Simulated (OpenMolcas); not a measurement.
# Rh⁴⁺ among point charges: CASSCF and CASPT2 levels and susceptibility, part 2 of 2

Aim: the splitting of the states of Rh⁴⁺ in the field of 6 point charges, its lowest levels with spin-orbit coupling and its magnetic susceptibility.

OpenMolcas 26.06; ANO-RCC-VDZP, DKH2, active space 5 electrons in 5 orbitals (4d), orbitals: per spin and parity. Surroundings: 6 point charges of -1.7 e arranged as a tetragonal octahedron (D4h), 1.84 Å from the ion, with the axial distance 1.638 Å. Earlier steps stand in the parts before.

### Step 7. CASPT2: IPEA 0.25, imaginary shift 0.1 (closed shells correlated: 4s 4p)

File a.inp:

```
>>> COPY JOB001 $Project.JobIph
&CASPT2
Multistate=1 1
Frozen=8 6
IPEA=0.25
Imaginary=0.1
MaxIter=60
WThr=0.0 0.3 0.05
PrWF=0.5
NoMix
>>> COPY JOB002 $Project.JobIph
&CASPT2
Multistate=24 1 2 3 4 5 6 7 8 9 10 11 12 13 14 15 16 17 18 19 20 21 22
23 24
NoMult
Frozen=8 6
IPEA=0.25
Imaginary=0.1
MaxIter=60
WThr=0.0 0.3 0.05
PrWF=0.5
NoMix
>>> COPY JOB003 $Project.JobIph
&CASPT2
Multistate=75 1 2 3 4 5 6 7 8 9 10 11 12 13 14 15 16 17 18 19 20 21 22
23 24 25 26 27 28 29 30 31 32 33 34 35 36 37 38 39 40 41 42 43 44 45 46
47 48 49 50 51 52 53 54 55 56 57 58 59 60 61 62 63 64 65 66 67 68 69 70
71 72 73 74 75
NoMult
Frozen=8 6
IPEA=0.25
Imaginary=0.1
MaxIter=60
WThr=0.0 0.3 0.05
PrWF=0.5
NoMix
```

Log:

```text
Orbital specifications:
      -----------------------

      Symmetry species                           1   2
                                                ag  au
      Frozen orbitals                            8   6
      Inactive orbitals                          1   3
      Active orbitals                            5   0
      Secondary orbitals                         7  13
      Deleted orbitals                           0   0
      Number of basis functions                 21  22
Type of calculation                        SS-CASPT2
      Fock operator                              state-specific
      IPEA shift                                 0.25
      Real shift                                 0.00
      Imaginary shift                            0.10
      The input orbitals will be transformed to quasi-canonical
Reference energy:       -4789.1959185112
      E2 (Non-variational):      -0.2374293519
      Shift correction:          -0.0001017567
      E2 (Variational):          -0.2375311086
      Total energy:           -4789.4334496199
      Residual norm:              0.0000005555
      Reference weight:           0.95477
      Contributions to the CASPT2 correlation energy
      Active & Virtual Only:         -0.0517013274
      One Inactive Excited:          -0.1207321750
      Two Inactive Excited:          -0.0649958495
::    CASPT2 Root  1     Total energy:  -4789.43344962
Orbital specifications:
      -----------------------

      Symmetry species                           1   2
                                                ag  au
      Frozen orbitals                            8   6
      Inactive orbitals                          1   3
      Active orbitals                            5   0
      Secondary orbitals                         7  13
      Deleted orbitals                           0   0
      Number of basis functions                 21  22
Type of calculation                        SS-CASPT2
      Fock operator                              state-specific
      IPEA shift                                 0.25
      Real shift                                 0.00
      Imaginary shift                            0.10
      The input orbitals will be transformed to quasi-canonical
Reference energy:       -4789.1027765294
      E2 (Non-variational):      -0.2462617766
      Shift correction:          -0.0001128870
      E2 (Variational):          -0.2463746635
      Total energy:           -4789.3491511930
      Residual norm:              0.0000007559
      Reference weight:           0.95330
      Contributions to the CASPT2 correlation energy
      Active & Virtual Only:         -0.0564248705
      One Inactive Excited:          -0.1205319088
      Two Inactive Excited:          -0.0693049973
Reference energy:       -4789.1027765294
      E2 (Non-variational):      -0.2462617885
      Shift correction:          -0.0001128871
      E2 (Variational):          -0.2463746756
      Total energy:           -4789.3491512050
      Residual norm:              0.0000007559
      Reference weight:           0.95330
      Contributions to the CASPT2 correlation energy
      Active & Virtual Only:         -0.0564248835
      One Inactive Excited:          -0.1205319117
      Two Inactive Excited:          -0.0693049933
::    CASPT2 Root  1     Total energy:  -4789.34915119
::    CASPT2 Root  2     Total energy:  -4789.34915120
::    CASPT2 Root  3     Total energy:  -4789.34544804
::    CASPT2 Root  4     Total energy:  -4789.33461558
::    CASPT2 Root  5     Total energy:  -4789.31354497
::    CASPT2 Root  6     Total energy:  -4789.31389061
::    CASPT2 Root  7     Total energy:  -4789.31389062
::    CASPT2 Root  8     Total energy:  -4789.30623853
::    CASPT2 Root  9     Total energy:  -4789.30537921
::    CASPT2 Root 10     Total energy:  -4789.29719979
::    CASPT2 Root 11     Total energy:  -4789.29281028
::    CASPT2 Root 12     Total energy:  -4789.29281027
::    CASPT2 Root 13     Total energy:  -4789.29097027
::    CASPT2 Root 14     Total energy:  -4789.28019704
::    CASPT2 Root 15     Total energy:  -4789.26072909
::    CASPT2 Root 16     Total energy:  -4789.25436912
::    CASPT2 Root 17     Total energy:  -4789.25436912
::    CASPT2 Root 18     Total energy:  -4789.22245388
::    CASPT2 Root 19     Total energy:  -4789.22072876
::    CASPT2 Root 20     Total energy:  -4789.22072877
::    CASPT2 Root 21     Total energy:  -4789.20040705
::    CASPT2 Root 22     Total energy:  -4789.19808168
::    CASPT2 Root 23     Total energy:  -4789.19808168
::    CASPT2 Root 24     Total energy:  -4789.16393696
Orbital specifications:
      -----------------------

      Symmetry species                           1   2
                                                ag  au
      Frozen orbitals                            8   6
      Inactive orbitals                          1   3
      Active orbitals                            5   0
      Secondary orbitals                         7  13
      Deleted orbitals                           0   0
      Number of basis functions                 21  22
Type of calculation                        SS-CASPT2
      Fock operator                              state-specific
      IPEA shift                                 0.25
      Real shift                                 0.00
      Imaginary shift                            0.10
      The input orbitals will be transformed to quasi-canonical
Reference energy:       -4789.0681870251
      E2 (Non-variational):      -0.2477687505
      Shift correction:          -0.0001058325
      E2 (Variational):          -0.2478745830
      Total energy:           -4789.3160616081
      Residual norm:              0.0000004600
      Reference weight:           0.95359
      Contributions to the CASPT2 correlation energy
      Active & Virtual Only:         -0.0564118987
      One Inactive Excited:          -0.1221400856
      Two Inactive Excited:          -0.0692167662
Reference energy:       -4789.0681870251
      E2 (Non-variational):      -0.2477687528
      Shift correction:          -0.0001058325
      E2 (Variational):          -0.2478745853
      Total energy:           -4789.3160616105
      Residual norm:              0.0000004600
      Reference weight:           0.95359
      Contributions to the CASPT2 correlation energy
      Active & Virtual Only:         -0.0564119022
      One Inactive Excited:          -0.1221400845
      Two Inactive Excited:          -0.0692167662
::    CASPT2 Root  1     Total energy:  -4789.31606161
::    CASPT2 Root  2     Total energy:  -4789.31606161
::    CASPT2 Root  3     Total energy:  -4789.30543437
::    CASPT2 Root  4     Total energy:  -4789.28552269
::    CASPT2 Root  5     Total energy:  -4789.28552269
::    CASPT2 Root  6     Total energy:  -4789.28604819
::    CASPT2 Root  7     Total energy:  -4789.27934878
::    CASPT2 Root  8     Total energy:  -4789.27934878
::    CASPT2 Root  9     Total energy:  -4789.27821350
::    CASPT2 Root 10     Total energy:  -4789.27954874
::    CASPT2 Root 11     Total energy:  -4789.27011745
::    CASPT2 Root 12     Total energy:  -4789.26489852
::    CASPT2 Root 13     Total energy:  -4789.26803290
::    CASPT2 Root 14     Total energy:  -4789.24972344
::    CASPT2 Root 15     Total energy:  -4789.24903868
::    CASPT2 Root 16     Total energy:  -4789.24903868
::    CASPT2 Root 17     Total energy:  -4789.25283978
::    CASPT2 Root 18     Total energy:  -4789.25214937
::    CASPT2 Root 19     Total energy:  -4789.24351025
::    CASPT2 Root 20     Total energy:  -4789.24365586
::    CASPT2 Root 21     Total energy:  -4789.23744790
::    CASPT2 Root 22     Total energy:  -4789.23744789
::    CASPT2 Root 23     Total energy:  -4789.23484175
::    CASPT2 Root 24     Total energy:  -4789.23130046
::    CASPT2 Root 25     Total energy:  -4789.23130046
::    CASPT2 Root 26     Total energy:  -4789.22924840
::    CASPT2 Root 27     Total energy:  -4789.22533402
::    CASPT2 Root 28     Total energy:  -4789.21803245
::    CASPT2 Root 29     Total energy:  -4789.21362547
::    CASPT2 Root 30     Total energy:  -4789.21362546
```

Time for this run: 6.9 s (1 thread of Arm Neoverse V1, shared host).

SS-CASPT2: lowest energy less the reference's lowest, -0.2375 hartree; reference weights 0.944 to 0.955.

States without spin-orbit coupling:

```
state  degeneracy  E (cm-1)  free-ion L (%)
  6A1           1         0         S (100)
   4E           2     18501          G (59)
  4B2           1     19314          G (53)
  4A2           1     21692          G (65)
   2E           2     25764          I (38)
   4E           2     26240          G (92)
  4B1           1     26316          G (89)
  4A1           1     27920          G (99)
  2B2           1     28096          I (44)
  4A1           1     28108         G (100)
  4B2           1     29903          D (59)
   4E           2     30867          D (79)
  4B1           1     31271          D (86)
  2B1           1     32351          I (63)
   2E           2     32466          I (59)
  4A1           1     33635          D (99)
  2A1           1     33777          I (46)
   2E           2     33821          I (59)
  2A2           1     34070          I (64)
  2B2           1     35847          I (58)
  2A2           1     36305          F (50)
  2B1           1     36993          I (62)
  4A2           1     37908          P (64)
   4E           2     39304          P (56)
```

With spin-orbit coupling:

```tsv
E (cm-1)	Degeneracy	Label	2S+1	g
0	2	E3/2	6	0.13 0.13 9.97
20	2	E3/2	6	0.13 0.13 5.98
33	2	E1/2	6	1.99 5.99 5.99
17780	2	E3/2	4	0.85 4.23 4.23
17800	2	E3/2	4	2.34 3.52 3.52
18460	2	E1/2	4	0.54 0.85 0.85
19190	2	E1/2	4	0.49 0.49 4.20
19270	2	E1/2	4	0.19 0.19 1.74
19450	2	E3/2	4	2.25 2.25 2.70
21170	2	E3/2	4	0.04 0.04 5.12
21680	2	E1/2	4	1.82 3.85 3.85
25280	2	E3/2	4	0.99 1.14 1.14
26080	2	E3/2	4	1.86 2.65 2.65
26110	2	E1/2	4	2.48 2.48 7.28
26120	2	E3/2	4	0.01 0.01 1.23
26370	2	E1/2	4	1.93 1.93 4.17
26380	2	E1/2	4	1.39 1.39 3.94
26400	2	E3/2	4	0.31 0.31 1.54
27170	2	E1/2	2	0.22 0.22 2.10
27460	2	E3/2	4	0.17 0.17 5.49
27880	2	E1/2	4	2.29 3.31 3.31
28030	2	E3/2	4	0.35 0.35 5.50
28090	2	E1/2	4	1.90 4.02 4.02
28770	2	E3/2	2	1.02 1.02 1.02
```

Powder χT (cm³ K/mol): 3.28 at 2 K, 3.53 at 5 K, 3.86 at 10 K, 4.15 at 20 K, 4.32 at 50 K, 4.34 at 100 K, 4.35 at 150 K, 4.35 at 200 K, 4.35 at 250 K, 4.35 at 300 K.

### Step 8. The methods side by side

A. CASSCF
B. SS-CASPT2, IPEA 0.25, imaginary shift 0.1 (closed shells correlated: 4s 4p)

```
method  ground state  first gap with spin-orbit (cm-1)  χT at 300 K
     A           6A1                              16.1         4.36
     B           6A1                              20.2         4.35
```

### Step 9. Outcome

What follows sums up all 2 parts.

```
                 quantity                                                                        value
                   method  SS-CASPT2, IPEA 0.25, imaginary shift 0.1 (closed shells correlated: 4s 4p)
   spin-free ground state                                              6A1, 1-fold in its orbital part
             lowest level                                            2-fold E3/2, g = 0.13, 0.13, 9.97
               next level                                                                    20.2 cm⁻¹
              χT at 300 K                                                               4.35 cm³ K/mol
effective moment at 300 K                                                                      5.90 μB
```

Cost by method:

```csv
method,time of its own steps,time with the reference
A. CASSCF,28 s,28 s
"B. SS-CASPT2, IPEA 0.25, imaginary shift 0.1, +4s 4p",6.9 s,35 s
```

Times are of one thread on a shared host.

In words: The spin-free ground state (6A1) comes to 100 % from free-ion S terms and keeps the highest spin of the shell. χT at 300 K is 4.35, against 4.39 cm³ K/mol for the spin alone, as a half-filled shell (L = 0) has no orbital moment. An active space of the d shell alone favours high spin; real ions in strong fields can be low spin. The field of point charges can differ much from that of real complexes. With metal d orbitals alone active, the gaps between spin states are rough; where two lie within a few thousand cm-1, their order is open. Point charges carry no covalency, so the field is a model and not that of real ligands.
